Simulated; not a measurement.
**An interface of Mo on Ti**

The task, for Ti: strain Mo to the base's plane, then build the interface, and read its line-up and energy.

The COD entry's cell or inner coordinates are ideal or old and differ from later refinements, so a difference from it is no clean test against experiment.

Program: an electronic-structure code. Level of theory: DFT PBE, scalar-relativistic, plane waves, PAW. These are calculated values, not measurements.

2 further runs of the same task are left out: 2 set aside as unsound or not needed.

**1. The starting structure**

It takes space group Im-3m (No. 229, cubic). Conventional cell: a = 3.256 Å, b = 3.256 Å, c = 3.256 Å, α = 90.00°, β = 90.00°, γ = 90.00°. Around Ti (site symmetry m-3m) lie 8 Ti at 2.82 Å.

Structure file:

```cif
data_structure
_symmetry_space_group_name_H-M 'P 1'
_symmetry_Int_Tables_number 1
_cell_length_a 2.8194
_cell_length_b 2.8194
_cell_length_c 2.8194
_cell_angle_alpha 109.471
_cell_angle_beta 109.471
_cell_angle_gamma 109.471
_cell_volume 17.25
loop_
_atom_site_label
_atom_site_type_symbol
_atom_site_fract_x
_atom_site_fract_y
_atom_site_fract_z
_atom_site_occupancy
Ti1 Ti 0.00000 0.00000 0.00000 1
```

This cell was relaxed beforehand with the same method: volume 17.25 Å³/atom, gap on the mesh none (metal).

**2. The film's bulk: Mo**

Relaxed beforehand at this level: -4956.0200 eV/atom, gap on the mesh none (metal).

```
Mo
1.0
    -1.58022   -1.58022   -1.58022
     1.58022    1.58022   -1.58022
     1.58022   -1.58022    1.58022
Mo
1
Direct
  0.00000 0.00000 0.00000
```

**3. Bulk reference on the slab's mesh**

input.yaml

```yaml
crystal:
  lattice:
    - [2.8193504887, 0.0, 0.0]
    - [-0.9397834962, 2.6581091321, 0.0]
    - [0.9397834962, 1.3290545661, 2.3019900344]
  atoms:
    - { symbol: Ti, position: [0.0, 0.0, 0.0] }
basis:
  ecutwfc: 420
kpoints:
  mp_grid: { grid: [13, 13, 15] }
hamiltonian:
  xc: pbe
scf:
  occupations: { method: gaussian, width: 0.1 }
output:
  forces: true
  stress: true
  eigenvalues: true
```

Command:

```bash
dft run input.yaml --threads 1 --pin off --max-ram 2560MiB --backend cpu --events-out ev --progress --plain --runs-dir out
```

Output, cut to the lines that bear on the results:

```text
Warning: crystal.symmetry: narrowed to the stabiliser of the k-point mesh — unitary ops 48 → 4; excluded 44 operations that carry a point of the 13×13×15 mesh (shift [0, 0, 0]) off the mesh (the run samples exactly the mesh kpoints.mp_grid names, as under crystal.symmetry.detect: false, [...]
Warning: RAYON_NUM_THREADS=1 ignored (pool sized by the plan → 1); use --threads N
[...]
Pseudopotentials: kind: paw
Pseudopotential: Ti, paw, valence charge 12, recommended cutoff 420 eV (normal), Ti.paw
Functional definition: PBE
[...]
Crystal: 1 atoms, lattice volume = 17.251 Å³
Basis set: ecut = 420 eV, 321 PW (Γ), exchange–correlation on 40×40×40 points (8 copies of the dense FFT grid, shifted against one another)
Bands: 10, of which v1, the nominal top of the filled ones, is band 6 counted from 1 (5 counted from 0)
Symmetry: 4 space group operations
k-points: 686 of 2535
[...]
SCF iter   1: F=—  HF=-2499.561678 eV  |F-HF|=—  |Δ(HF+E_count)|=         —  Δρ=2.16e-3  dr2=6.87e-4  ethr=1.77e-3  ⟨swp⟩=4.3  Hψ=36383  notcnv=0
[...]
SCF iter   6: F=-2499.561484 eV  HF=-2499.561484 eV  |F-HF|=1.06e-10  |Δ(HF+E_count)|=   3.79e-9  Δρ=1.25e-6  dr2=2.51e-10  ethr=1.84e-11  ⟨swp⟩=1.3  Hψ=21476  notcnv=0
[...]
SCF converged after 6 iterations
Free energy (F): -2499.561484 eV
[...]
E sigma→0 (E₀):  -2499.555973 eV
Entropy (-TS):   -0.011021 eV (-11.021 meV/atom)
Fermi energy:    13.228739 eV
[...]
--- Forces (eV/Å), atoms counted from 1 ---
  atom   1  Ti     0.00000000    -0.00000000     0.00000000
[...]
--- Stress (GPa, compression-positive) ---
       -0.080010      -0.010588       0.001044
       -0.010588      -0.087498       0.001477
        0.001044       0.001477       0.099952
  P = ⅓ Tr σ = -0.0225 GPa (-0.225 kbar)
--- Band table (eV; the first three rows and the last of 686) ---
  k-point 0: bands = ["-43.2423", "-19.1064", "-19.1059", "-19.1051", "7.2895", "14.2296", "14.2303", "14.2303", "16.0063", "16.0071"]
[...]
```

Run time: 6.1 s. Hardware: 1 thread of Oxide Virtual Turin-like (Zen 5), shared host; peak memory 0.45 GiB.

Bulk reference and slab share their plane, in-plane mesh and smearing. Its energy with the smearing taken to zero: -2499.5560 eV/atom.

**4. The film's bulk on the base's lattice**

The (110) plane of Mo is fitted to the (110) plane of Ti, a strain of +3.0 % along x and +3.0 % along y; the third vector and the atoms relax.

input.yaml

```yaml
crystal:
  lattice:
    - [2.8193504887, 0.0, 0.0]
    - [-0.9397834962, 2.6581091321, 0.0]
    - [0.9397834962, 1.3290545661, 2.1566871259]
  atoms:
    - { symbol: Mo, position: [0.0, 0.0, 0.0] }
basis:
  ecutwfc: 420
kpoints:
  mp_grid: { grid: [13, 13, 16] }
hamiltonian:
  xc: pbe
scf:
  occupations: { method: gaussian, width: 0.1 }
output:
  forces: true
  stress: true
  eigenvalues: true
relax:
  adjacent_minimum: "off"
  f_tol: 0.01
  max_steps: 50
  cell: { fix: [a, b, gamma], stress_tol: 0.1 }
```

Command:

```bash
dft run input.yaml --threads 1 --pin off --max-ram 2560MiB --backend cpu --events-out ev --progress --plain --runs-dir out
```

Output:

```text
Warning: crystal.symmetry: narrowed to the stabiliser of the k-point mesh — unitary ops 8 → 4; excluded 4 operations that carry a point of the 13×13×16 mesh (shift [0, 0, 0]) off the mesh (the run samples exactly the mesh kpoints.mp_grid names, as under crystal.symmetry.detect: false, and its converged state has the mesh's symmetry, not the crystal's; ε∞, the Born charges and the force constants of a linear response (`dielectric:` by the response, `phonons.method: dfpt`) are averaged over those of the crystal's operations that the state keeps within a tolerance, where `mesh_tensors`, `unaveraged_element` or `gamma_mean_max_change_ev_ang2` stands beside them; a row that `dielectric.field_direction` solves alone is averaged likewise, with nothing beside; a Γ-centred mesh of equal divisions is mapped onto itself by every operation and keeps the whole group, as does a half-shifted one under kpoints.further_shifts: images)
Warning: RAYON_NUM_THREADS=1 ignored (pool sized by the plan → 1); use --threads N
Engine: dft, x86_64-unknown-linux-gnu
[... 1 set-up line as earlier in the session ...]
Pseudopotential: Mo, paw, valence charge 14, recommended cutoff 420 eV (normal), Mo.paw
[... 1 set-up line as earlier in the session ...]
  parameter kappa = 0.804
  parameter beta = 0.06672455060314922
  exchange = pbe_x(kappa = kappa, mu = beta*pi^2/3)
  correlation = pbe_c(beta = beta)
Crystal: 1 atoms, lattice volume = 16.163 Å³
Basis set: ecut = 420 eV, 321 PW (Γ), exchange–correlation on 40×40×40 points (8 copies of the dense FFT grid, shifted against one another)
Bands: 11, of which v1, the nominal top of the filled ones, is band 7 counted from 1 (6 counted from 0)
[... 1 set-up line as earlier in the session ...]
k-points: 735 of 2704
Non-local potential: Mo, projectors of the file, l = 0: 3, l = 1: 2, l = 2: 2, l = 3: 1
PAW form: soft (Blöchl's): semilocal exchange-correlation on the pseudo side does not see the compensation charge
PAW one-centre angular grid: Mo, 590 points (default); XC on 64 Gauss nodes
Initial density: superposition of atomic densities (neutral atoms: chi_scale 0, normalization atom), corrected by the library's trained network
Initial wavefunctions: pseudopotential atomic-orbital guess
Functional: x = pbe(κ = 0.804, μ = 0.2195149727645171), c = pbe(β = 0.06672455060314922)
SCF iter   1: F=—  HF=-4955.990027 eV  |F-HF|=—  |Δ(HF+E_count)|=         —  Δρ=2.71e-3  dr2=7.15e-4  ethr=1.77e-3  ⟨swp⟩=5.0  Hψ=46914  notcnv=0
preconditioner: auto → none  [metal: Δε(μ)=0.012 eV  Ē_g=8.042 eV  σ=0.100 eV  W_gap=0.07  n_scr=0 (ndim 8)  ℏωp=22.6 eV  f_vac=0.000  D(μ)=0.58/eV (n_scr^D=0)]
SCF iter   2: F=—  HF=-4955.989930 eV  |F-HF|=—  |Δ(HF+E_count)|=   9.74e-5  Δρ=1.27e-3  dr2=1.01e-4  ethr=5.10e-6  ⟨swp⟩=2.8  Hψ=19053  notcnv=0
SCF iter   3: F=—  HF=-4955.989944 eV  |F-HF|=—  |Δ(HF+E_count)|=   1.49e-5  Δρ=3.41e-4  dr2=1.02e-5  ethr=7.18e-7  ⟨swp⟩=2.0  Hψ=13182  notcnv=0
SCF iter   4: F=—  HF=-4955.989946 eV  |F-HF|=—  |Δ(HF+E_count)|=   1.21e-6  Δρ=5.13e-5  dr2=1.32e-7  ethr=7.26e-8  ⟨swp⟩=2.2  Hψ=9731  notcnv=0
iter 5 did not close the SCF: its close was put off for the readings that it lacked (scf_convergence_deferred on its scf_iter line)
SCF iter   5: F=-4955.989946 eV  HF=-4955.989946 eV  |F-HF|=5.99e-9  |Δ(HF+E_count)|=   6.82e-8  Δρ=1.16e-5  dr2=6.09e-9  ethr=9.43e-10  ⟨swp⟩=2.2  Hψ=12879  notcnv=0
SCF iter   6: F=-4955.989946 eV  HF=-4955.989946 eV  |F-HF|=6.37e-12  |Δ(HF+E_count)|=   6.27e-9  Δρ=6.28e-7  dr2=2.53e-11  ethr=4.35e-11  ⟨swp⟩=2.1  Hψ=24712  notcnv=0
SCF 1 converged in 6 iterations: F = -4955.989946 eV  dr2 = 2.53e-11
relax step   1: F+E_penalty+E_count = -4955.98994570 eV  Δ(F+E_penalty+E_count) = +0.000e0 eV  max|allowed force component| = 0.000e0 eV/Å  Δτ_max = 0.0000 Å  P = -5.195 GPa  Ω = 16.163 Å³  fix = [a, b, gamma]  reactions: a -9.609, b -9.609 GPa; gamma +4.909 GPa/rad  (6 SCF iters, dr2 threshold 1.00e-7 eV, accepted)
Crystal: 1 atoms, lattice volume = 16.450 Å³
Initial density: handed on by an earlier stage of this run
Initial wavefunctions: those handed on with the density
iter 1 solved again at ethr=1.96e-6 eV; its pass at ethr=3.10e-3 eV (dr2=2.74e-4 eV) is discarded
SCF iter   1: F=—  HF=-4955.990051 eV  |F-HF|=—  |Δ(HF+E_count)|=         —  Δρ=2.19e-3  dr2=2.71e-4  ethr=1.96e-6  ⟨swp⟩=2.2  Hψ=63328  notcnv=0
preconditioner: auto → none  [metal: Δε(μ)=0.016 eV  Ē_g=7.895 eV  σ=0.100 eV  W_gap=0.09  n_scr=0 (ndim 8)  ℏωp=22.4 eV  f_vac=0.000  D(μ)=0.58/eV (n_scr^D=0)]
SCF iter   2: F=—  HF=-4955.990080 eV  |F-HF|=—  |Δ(HF+E_count)|=   2.90e-5  Δρ=1.08e-3  dr2=5.97e-5  ethr=1.93e-6  ⟨swp⟩=1.0  Hψ=8085  notcnv=0
SCF iter   3: F=—  HF=-4955.990096 eV  |F-HF|=—  |Δ(HF+E_count)|=   1.63e-5  Δρ=6.09e-5  dr2=2.11e-7  ethr=4.26e-7  ⟨swp⟩=1.0  Hψ=8085  notcnv=0
SCF iter   4: F=-4955.990096 eV  HF=-4955.990096 eV  |F-HF|=2.96e-10  |Δ(HF+E_count)|=   9.00e-8  Δρ=1.11e-5  dr2=6.45e-9  ethr=7.14e-10  ⟨swp⟩=5.0  Hψ=38114  notcnv=0
SCF 2 converged in 4 iterations: F = -4955.990096 eV  dr2 = 6.45e-9
relax step   2: F+E_penalty+E_count = -4955.99009639 eV  Δ(F+E_penalty+E_count) = -1.507e-4 eV  max|allowed force component| = 0.000e0 eV/Å  Δτ_max = 0.0000 Å  P = -9.490 GPa  Ω = 16.450 Å³  energy of the carried Pulay correction = -8.082e-5 eV  fix = [a, b, gamma]  reactions: a -12.586, b -12.586 GPa; gamma +5.719 GPa/rad  (4 SCF iters, dr2 threshold 1.00e-7 eV, accepted)
Crystal: 1 atoms, lattice volume = 16.314 Å³
iter 1 solved again at ethr=4.71e-7 eV; its pass at ethr=3.10e-3 eV (dr2=6.60e-5 eV) is discarded
SCF iter   1: F=—  HF=-4955.991583 eV  |F-HF|=—  |Δ(HF+E_count)|=         —  Δρ=1.04e-3  dr2=6.00e-5  ethr=4.71e-7  ⟨swp⟩=2.8  Hψ=63119  notcnv=0
preconditioner: auto → none  [metal: Δε(μ)=0.009 eV  Ē_g=7.963 eV  σ=0.100 eV  W_gap=0.05  n_scr=0 (ndim 8)  ℏωp=22.5 eV  f_vac=0.000  D(μ)=0.57/eV (n_scr^D=0)]
SCF iter   2: F=—  HF=-4955.991588 eV  |F-HF|=—  |Δ(HF+E_count)|=   5.49e-6  Δρ=5.12e-4  dr2=1.33e-5  ethr=4.29e-7  ⟨swp⟩=1.0  Hψ=8085  notcnv=0
SCF iter   3: F=-4955.991592 eV  HF=-4955.991592 eV  |F-HF|=7.69e-9  |Δ(HF+E_count)|=   3.19e-6  Δρ=2.67e-5  dr2=3.77e-8  ethr=7.14e-10  ⟨swp⟩=4.0  Hψ=31256  notcnv=0
the search or the solves at the SCF's close seem to have found levels that the self-consistency loop had missed (the run counts 1). By its estimate they hold under 1e-12 electrons; where the run keeps them, the occupations were computed again with them
SCF 3 converged in 3 iterations: F = -4955.991592 eV  dr2 = 3.77e-8
relax step   3: F+E_penalty+E_count = -4955.99159154 eV  Δ(F+E_penalty+E_count) = -1.495e-3 eV  max|allowed force component| = 0.000e0 eV/Å  Δτ_max = 0.0000 Å  P = -7.509 GPa  Ω = 16.314 Å³  energy of the carried Pulay correction = -4.260e-5 eV  fix = [a, b, gamma]  reactions: a -11.220, b -11.220 GPa; gamma +5.368 GPa/rad  (3 SCF iters, dr2 threshold 1.00e-7 eV, accepted)
Crystal: 1 atoms, lattice volume = 16.310 Å³
iter 1 solved again at ethr=1.14e-9 eV; its pass at ethr=3.10e-3 eV (dr2=1.60e-7 eV) is discarded
SCF iter   1: F=—  HF=-4955.991594 eV  |F-HF|=—  |Δ(HF+E_count)|=         —  Δρ=5.32e-5  dr2=1.68e-7  ethr=1.14e-9  ⟨swp⟩=2.9  Hψ=59499  notcnv=0
preconditioner: auto → none  [metal: Δε(μ)=0.008 eV  Ē_g=7.965 eV  σ=0.100 eV  W_gap=0.04  n_scr=0 (ndim 8)  ℏωp=22.5 eV  f_vac=0.000  D(μ)=0.56/eV (n_scr^D=0)]
SCF iter   2: F=—  HF=-4955.991594 eV  |F-HF|=—  |Δ(HF+E_count)|=   9.08e-8  Δρ=2.60e-5  dr2=3.35e-8  ethr=1.14e-9  ⟨swp⟩=1.0  Hψ=8085  notcnv=0
SCF iter   3: F=-4955.991594 eV  HF=-4955.991594 eV  |F-HF|=8.55e-11  |Δ(HF+E_count)|=   1.54e-8  Δρ=2.96e-6  dr2=6.85e-10  ethr=2.21e-10  ⟨swp⟩=4.0  Hψ=23483  notcnv=0
SCF 4 converged in 3 iterations: F = -4955.991594 eV  dr2 = 6.85e-10
relax step   4: F+E_penalty+E_count = -4955.99159449 eV  Δ(F+E_penalty+E_count) = -2.956e-6 eV  max|allowed force component| = 0.000e0 eV/Å  Δτ_max = 0.0000 Å  P = -7.457 GPa  Ω = 16.310 Å³  energy of the carried Pulay correction = -4.160e-5 eV  fix = [a, b, gamma]  reactions: a -11.184, b -11.184 GPa; gamma +5.358 GPa/rad  (3 SCF iters, dr2 threshold 3.09e-8 eV, accepted)
Initial wavefunctions: pseudopotential atomic-orbital guess (no wavefunctions were taken with the density)
iter 1 solved again at ethr=2.95e-8 eV; its pass at ethr=3.10e-3 eV (dr2=4.13e-6 eV) is discarded
SCF iter   1: F=—  HF=-4955.991630 eV  |F-HF|=—  |Δ(HF+E_count)|=         —  Δρ=1.27e-4  dr2=6.97e-8  ethr=2.95e-8  ⟨swp⟩=3.2  Hψ=70880  notcnv=0
SCF iter   2: F=—  HF=-4955.991633 eV  |F-HF|=—  |Δ(HF+E_count)|=   3.24e-6  Δρ=6.34e-5  dr2=1.63e-8  ethr=4.98e-10  ⟨swp⟩=1.1  Hψ=8574  notcnv=0
SCF iter   3: F=—  HF=-4955.991634 eV  |F-HF|=—  |Δ(HF+E_count)|=   1.10e-6  Δρ=3.08e-6  dr2=5.36e-10  ethr=1.16e-10  ⟨swp⟩=1.0  Hψ=8208  notcnv=0
SCF iter   4: F=-4955.991634 eV  HF=-4955.991634 eV  |F-HF|=3.73e-11  |Δ(HF+E_count)|=   1.63e-9  Δρ=5.07e-7  dr2=6.52e-12  ethr=1.00e-12  ⟨swp⟩=3.0  Hψ=33067  notcnv=0
SCF 5 converged in 4 iterations: F = -4955.991634 eV  dr2 = 6.52e-12
relax step   5: F+E_penalty+E_count = -4955.99163396 eV  Δ(F+E_penalty+E_count) = -3.947e-5 eV  max|allowed force component| = 0.000e0 eV/Å  Δτ_max = 0.0000 Å  P = -7.458 GPa  Ω = 16.310 Å³  fix = [a, b, gamma]  reactions: a -11.186, b -11.186 GPa; gamma +5.359 GPa/rad  stress off target by 3.23e-2 GPa on what of the cell is left free  SCF on the basis re-selected at this cell (its energy is not comparable with the rows above)  (4 SCF iters)
basis re-selected at this cell: Δ(F+E_penalty+E_count) = -3.947e-5 eV, ΔP = -0.002 GPa vs the last step (what re-selecting the basis moved, of the pressure what is left beyond the Pulay correction that the steps carried, after the strain that the cell walked since its last selection, with what the two solves' SCF thresholds leave and, on support functions, any second-order correction that the steps lacked; it is no measure of the basis error at this ecutwfc). This SCF's stress stands 3.23e-2 GPa from its target on what of the cell is left free (relax.cell.stress_tol is 1.00e-1 GPa) and its largest allowed force component is 0.00e0 eV/Å (relax.f_tol is 1.00e-2 eV/Å): within both
SCF converged after 4 iterations
Free energy (F): -4955.991634 eV
Harris-Foulkes:  -4955.991634 eV  (|F-HF|=3.73e-11)
Internal energy: -4955.988814 eV  (E = F + TS)
E sigma→0 (E₀):  -4955.990224 eV
Entropy (-TS):   -0.002820 eV (-2.820 meV/atom)
Fermi energy:    20.129544 eV
--- Per-component energies (eV) ---
  E_band       = -68.599406
  E_kinetic    = 439.296584
  E_local      = -815.382761  (includes V_loc(G=0)·N_el)
  E_nonlocal   = 142.409024
  E_hartree    = 268.550205
  E_xc         = -183.017055
  E_vxc        = -228.369122  (∫ρ·V_xc dr)
  E_paw        = -3201.054265  (= ΣΔE_a)
  E_vpaw       = -143.653547  (= ΣTr[D̂ρ^β])
  E_aug_tail   = 0.000042  (compensation charges beyond the density's cutoff)
  E_ewald      = -1606.790588
  E_smearing   = -0.002820  (= −TS)
  E_closure    = 0.000000  (closes the sum)
  Σ components = -4955.991634   (vs F -4955.991634, Δ=0.00e0)
--- Forces (eV/Å), atoms counted from 1 ---
  atom   1  Mo    -0.00000000     0.00000000    -0.00000000
  max |Σ_I F_I| component: 2.47e-32 eV/Å
--- Stress (GPa, compression-positive) ---
      -10.744289      -1.248208       0.010313
       -1.248208     -11.626905       0.014585
        0.010313       0.014585      -0.004251
  P = ⅓ Tr σ = -7.4585 GPa (-74.585 kbar)
--- Band table (eV; the first three rows and the last of 735) ---
  k-point 0: bands = ["-41.2009", "-14.6187", "-14.5467", "-14.4729", "13.0028", "18.2798", "18.9172", "19.1275", "21.4850", "21.9411", "34.3947"]
  k-point 1: bands = ["-41.1908", "-14.6188", "-14.5671", "-14.5278", "13.1808", "18.4515", "18.9417", "19.0119", "21.4782", "21.7323", "34.5724"]
  k-point 2: bands = ["-41.1621", "-14.6826", "-14.6246", "-14.6191", "13.6827", "18.6992", "18.9508", "18.9827", "21.2765", "21.4699", "34.9610"]
  k-point 734: bands = ["-40.8162", "-15.4806", "-15.4479", "-15.2647", "14.9488", "15.0672", "23.1439", "23.5395", "24.3493", "28.5826", "28.8916"]
--- Relaxed structure (4 steps of the walk, 4 accepted, 1 SCFs on fresh bases) ---
  F+E_penalty+E_count = -4955.99163396 eV   max|allowed force component| = 0.000e0 eV/Å   (the final SCF, on the basis selected at the relaxed cell)
  cell:  # Å, volume = 16.3100 Å³
    - [2.8193500410833043, -6.330022313470609e-7, 0.0015886634292221254]
    - [-0.9397839437947038, 2.658108499129172, 0.0015886633548344293]
    - [0.9409983107542627, 1.3307725732821007, 2.1779547400134964]
  atoms:
    - { symbol: Mo, position: [0.0, 0.0, 0.0] }
```

Wall time 38 s (1 thread of Oxide Virtual Turin-like (Zen 5), shared host); peak memory 0.49 GiB.

Relaxation path:

| step | E - E(step 1) (eV/cell) | largest force component (eV/Å) | pressure (GPa) | volume (Å³) |
| --- | --- | --- | --- | --- |
| 1 | 0.0000 | 0.0000 | -5.20 | 16.16 |
| 2 | -0.0002 | 0.0000 | -9.49 | 16.45 |
| 3 | -0.0016 | 0.0000 | -7.51 | 16.31 |
| 4 | -0.0016 | 0.0000 | -7.46 | 16.31 |
| 5 | -0.0017 | 0.0000 | -7.46 | 16.31 |

Step 1 is the start. Step 5 repeats the geometry before it on a plane-wave basis chosen anew for that cell, so its energy need not be comparable with the rows above.

Lengths and angles in the start's conventional setting:

|  | before | after | change |
| --- | --- | --- | --- |
| a (Å) | 3.256 | 3.256 | 0.0 % |
| b (Å) | 4.313 | 4.353 | +0.9 % |
| c (Å) | 4.604 | 4.604 | 0.0 % |
| γ (°) | 90.00 | 90.11 | +0.1 % |
| volume (Å³/atom) | 16.16 | 16.31 | +0.9 % |
| shortest distance (Å) | 2.702 | 2.715 | +0.5 % |
| space group (0.01 Å) | Fmmm | Fmmm | same |

The pressure that remains comes from the held plane.

**5. Single point of the strained film**

input.yaml

```yaml
crystal:
  lattice:
    - [2.8193500411, -6.33e-07, 0.0015886634]
    - [-0.9397839438, 2.6581084991, 0.0015886634]
    - [0.9409983108, 1.3307725733, 2.17795474]
  atoms:
    - { symbol: Mo, position: [0.0, 0.0, 0.0] }
basis:
  ecutwfc: 420
kpoints:
  mp_grid: { grid: [13, 13, 16] }
hamiltonian:
  xc: pbe
scf:
  occupations: { method: gaussian, width: 0.1 }
output:
  forces: true
  stress: true
  eigenvalues: true
```

Command:

```bash
dft run input.yaml --threads 1 --pin off --max-ram 2560MiB --backend cpu --events-out ev --progress --plain --runs-dir out
```

Output, cut to the lines that bear on the results:

```text
[...]
SCF converged after 6 iterations
Free energy (F): -4955.991634 eV
[...]
E sigma→0 (E₀):  -4955.990224 eV
Entropy (-TS):   -0.002820 eV (-2.820 meV/atom)
Fermi energy:    20.129545 eV
[...]
--- Forces (eV/Å), atoms counted from 1 ---
  atom   1  Mo     0.00000000    -0.00000000     0.00000000
[...]
--- Stress (GPa, compression-positive) ---
      -10.744283      -1.248201       0.010309
       -1.248201     -11.626894       0.014579
        0.010309       0.014580      -0.004224
  P = ⅓ Tr σ = -7.4585 GPa (-74.585 kbar)
--- Band table (eV; the first three rows and the last of 735) ---
  k-point 0: bands = ["-41.2009", "-14.6187", "-14.5467", "-14.4729", "13.0028", "18.2798", "18.9172", "19.1275", "21.4850", "21.9411", "34.3947"]
[...]
```

It took 7.4 s on 1 thread of Oxide Virtual Turin-like (Zen 5), shared host; peak memory 0.43 GiB.

**6. Building the stack**

4 atoms of Mo (110) lie on 4 atoms of Ti (110), repeated as a superlattice. The planes that meet are Ti and Mo at one interface, Ti and Mo at the other. The film continues the base's lattice.

The stack as built. Its planes from the bottom up:

```tsv
plane	atoms per cell	height over the lowest (Å)
1	Ti	0.00
2	Ti	2.30
3	Ti	4.60
4	Ti	6.91
5	Mo	9.15
6	Mo	11.32
7	Mo	13.50
8	Mo	15.67
```

[end of part 1 of 2]
